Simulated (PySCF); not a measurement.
# O3Si3: levels of theory, part 3 of 4

The task, for O3Si3: compare levels of theory; the runs are relaxation and vibrations and intensities.

PySCF 2.14.0; relaxation, pbe, def2-tzvp, and further levels as typed in the inputs. The steps go on from the part before.

**4. Relaxation: relaxation, b3lyp, def2-tzvp**

run.py reads:

```python
from pyscf import gto, dft
from pyscf.geomopt.geometric_solver import optimize
mol = gto.M(atom="mol.xyz", basis="def2-tzvp", charge=1, spin=1, verbose=4)
mf = dft.UKS(mol, xc="b3lyp").density_fit().run(conv_tol=1e-9)
for i in range(6):  # look for a lower solution of the same spin
    mo, _, ok, _ = mf.stability(return_status=True)
    if ok: break
    mf.kernel(mf.make_rdm1(mo, mf.mo_occ))
print(f"converged SCF energy = {mf.e_tot:.10f}, stable: {ok}")
mf = mf.newton()  # steadier than the usual iterations for open shells
m = optimize(mf, maxsteps=60)
print("optimised structure (A):")
for k in range(m.natm): print(m.atom_symbol(k), *(f"{x:.8f}" for x in m.atom_coords(unit="A")[k]))
```

Run with:

```console
> python run.py
```

Log:

```text
[INPUT] num. atoms = 6
[INPUT] num. electrons = 65
[INPUT] charge = 1
[INPUT] spin (= nelec alpha-beta = 2S) = 1
[INPUT] symmetry False subgroup None
[INPUT] Mole.unit = angstrom
[INPUT] Symbol           X                Y                Z      unit          X                Y                Z       unit  Magmom
[INPUT]  1 Si     1.675035000000  -0.005355000000   0.020264000000 AA    3.165357399061  -0.010119483397   0.038293410188 Bohr   0.0
[INPUT]  2 O      0.877056000000   1.511727000000   0.022388000000 AA    1.657395635907   2.856750005110   0.042307188477 Bohr   0.0
[INPUT]  3 Si    -0.830249000000   1.467198000000   0.016917000000 AA   -1.568943225194   2.772602390510   0.031968496849 Bohr   0.0
[INPUT]  4 O     -1.757218000000  -0.012058000000  -0.038289000000 AA   -3.320660761156  -0.022786317610  -0.072355723583 Bohr   0.0
[INPUT]  5 Si    -0.839037000000  -1.462889000000  -0.003948000000 AA   -1.585550138377  -2.764459560639  -0.007460638740 Bohr   0.0
[INPUT]  6 O      0.895493000000  -1.503058000000   0.003012000000 AA    1.692236516465  -2.840367969337   0.005691855087 Bohr   0.0

nuclear repulsion = 399.026445912969
number of shells = 72
number of NR pGTOs = 327
number of NR cGTOs = 204
basis = def2-tzvp
ecp = {}

******** <class 'pyscf.df.df_jk.DFUKS'> ********
method = DFUKS
initial guess = minao
damping factor = 0
level_shift factor = 0
DIIS = <class 'pyscf.scf.diis.CDIIS'>
diis_start_cycle = 1
diis_space = 8
diis_damp = 0
SCF conv_tol = 1e-09
SCF conv_tol_grad = None
SCF max_cycles = 50
direct_scf = False
number electrons alpha = 33  beta = 32
XC library pyscf.dft.libxc version 7.0.0
    S. Lehtola, C. Steigemann, M. J.T. Oliveira, and M. A.L. Marques.,  SoftwareX 7, 1–5 (2018)
XC functionals = b3lyp
    P. J. Stephens, F. J. Devlin, C. F. Chabalowski, and M. J. Frisch.,  J. Phys. Chem. 98, 11623 (1994)
radial grids:
    Treutler-Ahlrichs [JCP 102, 346 (1995); DOI:10.1063/1.469408] (M4) radial grids

becke partition: Becke, JCP 88, 2547 (1988); DOI:10.1063/1.454033
pruning grids: <function nwchem_prune at 0x7bba2037dbc0>
grids dens level: 3
symmetrized grids: False
atomic radii adjust function: <function treutler_atomic_radii_adjust at 0x7bba2037e8e0>
small_rho_cutoff = 0
Set gradient conv threshold to 3.16228e-05
tot grids = 99792
******** <class 'pyscf.df.df.DF'> ********
auxbasis = def2-tzvp-jkfit
init E= -1094.94998859676
[... the frontier-level lines of each cycle are left out ...]


cycle= 1 E= -1093.76737545599  delta_E= 1.18  |g|=    1  |ddm|= 1.76
cycle= 2 E= -1091.89451336067  delta_E= 1.87  |g|= 2.28  |ddm|= 1.92
cycle= 3 E= -1094.08201832733  delta_E= -2.19  |g|= 0.349  |ddm|= 1.56
cycle= 4 E= -1094.05537713413  delta_E= 0.0266  |g|= 0.409  |ddm|= 1.29
cycle= 5 E= -1094.13648612393  delta_E= -0.0811  |g|= 0.12  |ddm|= 1.24
cycle= 6 E= -1094.14255721668  delta_E= -0.00607  |g|= 0.0941  |ddm|= 0.472
cycle= 7 E= -1094.1458113745  delta_E= -0.00325  |g|= 0.0667  |ddm|= 0.407
cycle= 8 E= -1094.14791115943  delta_E= -0.0021  |g|= 0.0228  |ddm|= 0.139
cycle= 9 E= -1094.14829255969  delta_E= -0.000381  |g|= 0.00876  |ddm|= 0.0338
cycle= 10 E= -1094.14832638378  delta_E= -3.38e-05  |g|= 0.006  |ddm|= 0.0225
cycle= 11 E= -1094.14834376897  delta_E= -1.74e-05  |g|= 0.00447  |ddm|= 0.00553
cycle= 12 E= -1094.1483496486  delta_E= -5.88e-06  |g|= 0.00375  |ddm|= 0.00538
cycle= 13 E= -1094.14835763862  delta_E= -7.99e-06  |g|= 0.00324  |ddm|= 0.00898
cycle= 14 E= -1094.14836415971  delta_E= -6.52e-06  |g|= 0.00273  |ddm|= 0.00778
cycle= 15 E= -1094.14838125469  delta_E= -1.71e-05  |g|= 0.000934  |ddm|= 0.0354
cycle= 16 E= -1094.14838351862  delta_E= -2.26e-06  |g|= 8.78e-05  |ddm|= 0.0162
cycle= 17 E= -1094.14838354447  delta_E= -2.59e-08  |g|= 5.13e-05  |ddm|= 0.00113
cycle= 18 E= -1094.1483835525  delta_E= -8.03e-09  |g|= 3.22e-05  |ddm|= 0.000874
cycle= 19 E= -1094.14838355377  delta_E= -1.27e-09  |g|= 1.75e-05  |ddm|= 6.81e-05
cycle= 20 E= -1094.14838355498  delta_E= -1.21e-09  |g|= 9.81e-06  |ddm|= 0.000132
cycle= 21 E= -1094.14838355556  delta_E= -5.74e-10  |g|= 7.71e-06  |ddm|= 9.47e-05
Extra cycle  E= -1094.14838355558  delta_E= -2.39e-11  |g|= 1.2e-05  |ddm|= 3.4e-05
converged SCF energy = -1094.14838355558  <S^2> = 0.75725125  2S+1 = 2.0072382
uhf_internal: lowest eigs of H = [0.01577141 0.09639931 0.11145197]
<class 'pyscf.df.df_jk.DFUKS'> wavefunction is stable in the internal stability analysis
converged SCF energy = -1094.1483835556, stable: True
Create scanner for <class 'pyscf.df.grad.uks.Gradients'>
Create scanner for <class 'pyscf.soscf.newton_ah.SecondOrderDFUKS'>

Geometry optimization cycle 1
Cartesian coordinates (Angstrom)
 Atom        New coordinates             dX        dY        dZ
  Si   1.675035  -0.005355   0.020264    0.000000  0.000000  0.000000
   O   0.877056   1.511727   0.022388    0.000000 -0.000000  0.000000
  Si  -0.830249   1.467198   0.016917    0.000000  0.000000  0.000000
   O  -1.757218  -0.012058  -0.038289    0.000000  0.000000  0.000000
  Si  -0.839037  -1.462889  -0.003948    0.000000  0.000000  0.000000
   O   0.895493  -1.503058   0.003012    0.000000  0.000000  0.000000

WARN: Mole.unit (angstrom) is changed to Bohr

New geometry
   1 Si     1.675035000000  -0.005355000000   0.020264000000 AA    3.165357399061  -0.010119483397   0.038293410188 Bohr
   2 O      0.877056000000   1.511727000000   0.022388000000 AA    1.657395635907   2.856750005110   0.042307188477 Bohr
   3 Si    -0.830249000000   1.467198000000   0.016917000000 AA   -1.568943225194   2.772602390510   0.031968496849 Bohr
   4 O     -1.757218000000  -0.012058000000  -0.038289000000 AA   -3.320660761156  -0.022786317610  -0.072355723583 Bohr
   5 Si    -0.839037000000  -1.462889000000  -0.003948000000 AA   -1.585550138377  -2.764459560639  -0.007460638740 Bohr
   6 O      0.895493000000  -1.503058000000   0.003012000000 AA    1.692236516465  -2.840367969337   0.005691855087 Bohr

******** <class 'pyscf.scf.hf.SecondOrderDFUKS_Scanner'> ********
method = SecondOrderDFUKS_Scanner
initial guess = minao
damping factor = 0
level_shift factor = 0
DIIS = <class 'pyscf.scf.diis.CDIIS'>
diis_start_cycle = 1
diis_space = 8
diis_damp = 0
SCF conv_tol = 1e-09
SCF conv_tol_grad = None
SCF max_cycles = 50
direct_scf = False
number electrons alpha = 33  beta = 32
XC library pyscf.dft.libxc version 7.0.0
    S. Lehtola, C. Steigemann, M. J.T. Oliveira, and M. A.L. Marques.,  SoftwareX 7, 1–5 (2018)
XC functionals = b3lyp
    P. J. Stephens, F. J. Devlin, C. F. Chabalowski, and M. J. Frisch.,  J. Phys. Chem. 98, 11623 (1994)
radial grids:
    Treutler-Ahlrichs [JCP 102, 346 (1995); DOI:10.1063/1.469408] (M4) radial grids

becke partition: Becke, JCP 88, 2547 (1988); DOI:10.1063/1.454033
pruning grids: <function nwchem_prune at 0x7bba2037dbc0>
grids dens level: 3
symmetrized grids: False
atomic radii adjust function: <function treutler_atomic_radii_adjust at 0x7bba2037e8e0>
small_rho_cutoff = 0
******** <class 'pyscf.df.df_jk.DFUKS'> Newton solver flags ********
SCF tol = 1e-09
conv_tol_grad = None
max. SCF cycles = 50
direct_scf = False
max_cycle_inner = 12
max_stepsize = 0.05
ah_start_tol = 1e+09
ah_level_shift = 0
ah_conv_tol = 1e-12
ah_lindep = 1e-14
ah_start_cycle = 1
ah_max_cycle = 40
ah_grad_trust_region = 2.5
kf_interval = 4
kf_trust_region = 5
canonicalization = True
Set conv_tol_grad to 3.16228e-05
tot grids = 99792
******** <class 'pyscf.df.df.DF'> ********
auxbasis = def2-tzvp-jkfit
Initial guess E= -1094.14838355533  |g|= 2.66026e-05
macro= 0  E= -1094.14838355572  delta_E= -3.99268e-10  |g|= 2.66026e-05  1 KF 3 JK
Canonicalize SCF orbitals
macro X = 1  E=-1094.14838355572  |g|= 2.66026e-05  total 2 KF 5 JK
converged SCF energy = -1094.14838355572  <S^2> = 0.75725109  2S+1 = 2.007238

******** <class 'pyscf.grad.rhf.Gradients_Scanner'> for <class 'pyscf.scf.hf.SecondOrderDFUKS_Scanner'> ********
unit = Eh/Bohr
grid_response = False
--------------- SecondOrderDFUKS_Scanner gradients ---------------
         x                y                z
0 Si    -0.0190274519    -0.0054874221     0.0002167736
[... 479 lines left out ...]
grids dens level: 3
symmetrized grids: False
atomic radii adjust function: <function treutler_atomic_radii_adjust at 0x7bba2037e8e0>
small_rho_cutoff = 0
******** <class 'pyscf.df.df_jk.DFUKS'> Newton solver flags ********
SCF tol = 1e-09
conv_tol_grad = None
max. SCF cycles = 50
direct_scf = False
max_cycle_inner = 12
max_stepsize = 0.05
ah_start_tol = 1e+09
ah_level_shift = 0
ah_conv_tol = 1e-12
ah_lindep = 1e-14
ah_start_cycle = 1
ah_max_cycle = 40
ah_grad_trust_region = 2.5
kf_interval = 4
kf_trust_region = 5
canonicalization = True
Set conv_tol_grad to 3.16228e-05
tot grids = 99792
******** <class 'pyscf.df.df.DF'> ********
auxbasis = def2-tzvp-jkfit
Initial guess E= -1094.21583028699  |g|= 0.000967592
macro= 0  E= -1094.21583099459  delta_E= -7.07594e-07  |g|= 0.000114343  2 KF 9 JK
macro= 1  E= -1094.21583099459  delta_E= -2.72848e-12  |g|= 1.16214e-05  1 KF 2 JK
Canonicalize SCF orbitals
macro X = 2  E=-1094.21583099459  |g|= 1.16214e-05  total 4 KF 14 JK
converged SCF energy = -1094.21583099459  <S^2> = 0.75415792  2S+1 = 2.0041536

******** <class 'pyscf.grad.rhf.Gradients_Scanner'> for <class 'pyscf.scf.hf.SecondOrderDFUKS_Scanner'> ********
unit = Eh/Bohr
grid_response = False
--------------- SecondOrderDFUKS_Scanner gradients ---------------
         x                y                z
0 Si    -0.0000840717     0.0003998990     0.0000035042
1 O    -0.0002706618    -0.0000597148    -0.0000360527
2 Si     0.0001835814     0.0000438516     0.0001494771
3 O     0.0003245083    -0.0003005241    -0.0002231554
4 Si     0.0002304883     0.0004776027     0.0001497842
5 O    -0.0003984815    -0.0005688593    -0.0000365422
----------------------------------------------
cycle 7: E = -1094.21583099  dE = -8.69561e-06  norm(grad) = 0.00115581

Geometry optimization cycle 8
Cartesian coordinates (Angstrom)
 Atom        New coordinates             dX        dY        dZ
  Si   1.670089   0.002390   0.019917    0.001369  0.000162  0.001099
   O   0.799467   1.349114   0.022472    0.001969  0.000589 -0.000271
  Si  -0.935706   1.594113   0.007253    0.000283 -0.000662 -0.001773
   O  -1.384393  -0.002187  -0.018286   -0.001738 -0.000081  0.002136
  Si  -0.929924  -1.596144  -0.014850   -0.000702 -0.000867 -0.001883
   O   0.804363  -1.347776   0.003810    0.000681  0.001956 -0.000378
New geometry
   1 Si     1.670088688641   0.002389855867   0.019916873293 AA    3.156010225265   0.004516173066   0.037637435782 Bohr
   2 O      0.799466684247   1.349114075103   0.022471993164 AA    1.510773078941   2.549456112740   0.042465912554 Bohr
   3 Si    -0.935705922173   1.594112705811   0.007252933970 AA   -1.768227926041   3.012436425672   0.013706058803 Bohr
   4 O     -1.384393360937  -0.002187112026  -0.018285734865 AA   -2.616124300838  -0.004133042733  -0.034555030881 Bohr
   5 Si    -0.929924082736  -1.596144098901  -0.014850167064 AA   -1.757301833008  -3.016275202263  -0.028062748655 Bohr
   6 O      0.804363285229  -1.347775922146   0.003809558059 AA    1.520026313737  -2.546927370139   0.007199021387 Bohr

******** <class 'pyscf.scf.hf.SecondOrderDFUKS_Scanner'> ********
method = SecondOrderDFUKS_Scanner
initial guess = minao
damping factor = 0
level_shift factor = 0
DIIS = <class 'pyscf.scf.diis.CDIIS'>
diis_start_cycle = 1
diis_space = 8
diis_damp = 0
SCF conv_tol = 1e-09
SCF conv_tol_grad = None
SCF max_cycles = 50
direct_scf = False
number electrons alpha = 33  beta = 32
XC library pyscf.dft.libxc version 7.0.0
    S. Lehtola, C. Steigemann, M. J.T. Oliveira, and M. A.L. Marques.,  SoftwareX 7, 1–5 (2018)
XC functionals = b3lyp
    P. J. Stephens, F. J. Devlin, C. F. Chabalowski, and M. J. Frisch.,  J. Phys. Chem. 98, 11623 (1994)
radial grids:
    Treutler-Ahlrichs [JCP 102, 346 (1995); DOI:10.1063/1.469408] (M4) radial grids

becke partition: Becke, JCP 88, 2547 (1988); DOI:10.1063/1.454033
pruning grids: <function nwchem_prune at 0x7bba2037dbc0>
grids dens level: 3
symmetrized grids: False
atomic radii adjust function: <function treutler_atomic_radii_adjust at 0x7bba2037e8e0>
small_rho_cutoff = 0
******** <class 'pyscf.df.df_jk.DFUKS'> Newton solver flags ********
SCF tol = 1e-09
conv_tol_grad = None
max. SCF cycles = 50
direct_scf = False
max_cycle_inner = 12
max_stepsize = 0.05
ah_start_tol = 1e+09
ah_level_shift = 0
ah_conv_tol = 1e-12
ah_lindep = 1e-14
ah_start_cycle = 1
ah_max_cycle = 40
ah_grad_trust_region = 2.5
kf_interval = 4
kf_trust_region = 5
canonicalization = True
Set conv_tol_grad to 3.16228e-05
tot grids = 99792
******** <class 'pyscf.df.df.DF'> ********
auxbasis = def2-tzvp-jkfit
Initial guess E= -1094.21583447452  |g|= 0.00110316
macro= 0  E= -1094.21583538373  delta_E= -9.09204e-07  |g|= 0.000132248  2 KF 9 JK
macro= 1  E= -1094.21583538372  delta_E= 9.09495e-13  |g|= 9.73871e-06  1 KF 2 JK
Canonicalize SCF orbitals
macro X = 2  E=-1094.21583538372  |g|= 9.73871e-06  total 4 KF 14 JK
converged SCF energy = -1094.21583538372  <S^2> = 0.75414368  2S+1 = 2.0041394

******** <class 'pyscf.grad.rhf.Gradients_Scanner'> for <class 'pyscf.scf.hf.SecondOrderDFUKS_Scanner'> ********
unit = Eh/Bohr
grid_response = False
--------------- SecondOrderDFUKS_Scanner gradients ---------------
         x                y                z
0 Si    -0.0001142015     0.0000341404    -0.0000011697
1 O     0.0002133303    -0.0000906209    -0.0000195656
2 Si    -0.0001552813     0.0001568217     0.0001029313
3 O    -0.0000256268    -0.0001800138    -0.0001601149
4 Si    -0.0000995452     0.0000988757     0.0001018045
5 O     0.0001666145    -0.0000263557    -0.0000162615
----------------------------------------------
cycle 8: E = -1094.21583538  dE = -4.38913e-06  norm(grad) = 0.000495057

Geometry optimization cycle 9
Cartesian coordinates (Angstrom)
 Atom        New coordinates             dX        dY        dZ
  Si   1.670605   0.002546   0.020451    0.000517  0.000156  0.000534
   O   0.799872   1.349337   0.022297    0.000405  0.000223 -0.000175
  Si  -0.935297   1.593871   0.006361    0.000409 -0.000242 -0.000892
   O  -1.384464  -0.002104  -0.017242   -0.000070  0.000083  0.001044
  Si  -0.929874  -1.596314  -0.015798    0.000050 -0.000170 -0.000948
   O   0.804393  -1.347152   0.003553    0.000029  0.000624 -0.000256
New geometry
   1 Si     1.670605327559   0.002545802212   0.020451168592 AA    3.156986531325   0.004810868948   0.038647107566 Bohr
   2 O      0.799871772827   1.349337051387   0.022296572999 AA    1.511538585414   2.549877476849   0.042134416485 Bohr
   3 Si    -0.935297047933   1.593870524925   0.006360733634 AA   -1.767455265708   3.011978770125   0.012020044519 Bohr
   4 O     -1.384463733113  -0.002104353903  -0.017241624742 AA   -2.616257284976  -0.003976652545  -0.032581948706 Bohr
   5 Si    -0.929873860163  -1.596314303230  -0.015798409855 AA   -1.757206926101  -3.016596841830  -0.029854667830 Bohr
   6 O      0.804392758847  -1.347151915182   0.003553423379 AA    1.520082010805  -2.545748167878   0.006714996991 Bohr

******** <class 'pyscf.scf.hf.SecondOrderDFUKS_Scanner'> ********
method = SecondOrderDFUKS_Scanner
initial guess = minao
damping factor = 0
level_shift factor = 0
DIIS = <class 'pyscf.scf.diis.CDIIS'>
diis_start_cycle = 1
diis_space = 8
diis_damp = 0
SCF conv_tol = 1e-09
SCF conv_tol_grad = None
SCF max_cycles = 50
direct_scf = False
number electrons alpha = 33  beta = 32
XC library pyscf.dft.libxc version 7.0.0
    S. Lehtola, C. Steigemann, M. J.T. Oliveira, and M. A.L. Marques.,  SoftwareX 7, 1–5 (2018)
XC functionals = b3lyp
    P. J. Stephens, F. J. Devlin, C. F. Chabalowski, and M. J. Frisch.,  J. Phys. Chem. 98, 11623 (1994)
radial grids:
    Treutler-Ahlrichs [JCP 102, 346 (1995); DOI:10.1063/1.469408] (M4) radial grids

becke partition: Becke, JCP 88, 2547 (1988); DOI:10.1063/1.454033
pruning grids: <function nwchem_prune at 0x7bba2037dbc0>
grids dens level: 3
symmetrized grids: False
atomic radii adjust function: <function treutler_atomic_radii_adjust at 0x7bba2037e8e0>
small_rho_cutoff = 0
******** <class 'pyscf.df.df_jk.DFUKS'> Newton solver flags ********
SCF tol = 1e-09
conv_tol_grad = None
max. SCF cycles = 50
direct_scf = False
max_cycle_inner = 12
max_stepsize = 0.05
ah_start_tol = 1e+09
ah_level_shift = 0
ah_conv_tol = 1e-12
ah_lindep = 1e-14
ah_start_cycle = 1
ah_max_cycle = 40
ah_grad_trust_region = 2.5
kf_interval = 4
kf_trust_region = 5
canonicalization = True
Set conv_tol_grad to 3.16228e-05
tot grids = 99792
******** <class 'pyscf.df.df.DF'> ********
auxbasis = def2-tzvp-jkfit
Initial guess E= -1094.21583606517  |g|= 0.000295798
macro= 0  E= -1094.21583614914  delta_E= -8.39718e-08  |g|= 5.84496e-05  2 KF 8 JK
macro= 1  E= -1094.21583614915  delta_E= -9.09495e-13  |g|= 8.0641e-06  1 KF 2 JK
Canonicalize SCF orbitals
macro X = 2  E=-1094.21583614915  |g|= 8.0641e-06  total 4 KF 13 JK
converged SCF energy = -1094.21583614915  <S^2> = 0.75414385  2S+1 = 2.0041396

******** <class 'pyscf.grad.rhf.Gradients_Scanner'> for <class 'pyscf.scf.hf.SecondOrderDFUKS_Scanner'> ********
unit = Eh/Bohr
grid_response = False
--------------- SecondOrderDFUKS_Scanner gradients ---------------
         x                y                z
0 Si    -0.0000630146    -0.0000116619    -0.0000004270
1 O     0.0002024721    -0.0000775787    -0.0000150436
2 Si    -0.0001548540     0.0001114138     0.0000807946
3 O    -0.0000561558    -0.0000917346    -0.0001263741
4 Si    -0.0001193895     0.0000070940     0.0000803267
5 O     0.0001765220     0.0000555052    -0.0000115566
----------------------------------------------
cycle 9: E = -1094.21583615  dE = -7.65421e-07  norm(grad) = 0.000420639
optimised structure (A):
Si 1.67060533 0.00254580 0.02045117
O 0.79987177 1.34933705 0.02229657
Si -0.93529705 1.59387052 0.00636073
O -1.38446373 -0.00210435 -0.01724162
Si -0.92987386 -1.59631430 -0.01579841
O 0.80439276 -1.34715192 0.00355342
```

Run time: 8.6 min. Hardware: 2 threads of Intel Xeon Platinum 8488C (Sapphire Rapids), shared host.

(Continued in part 4 of 4.)
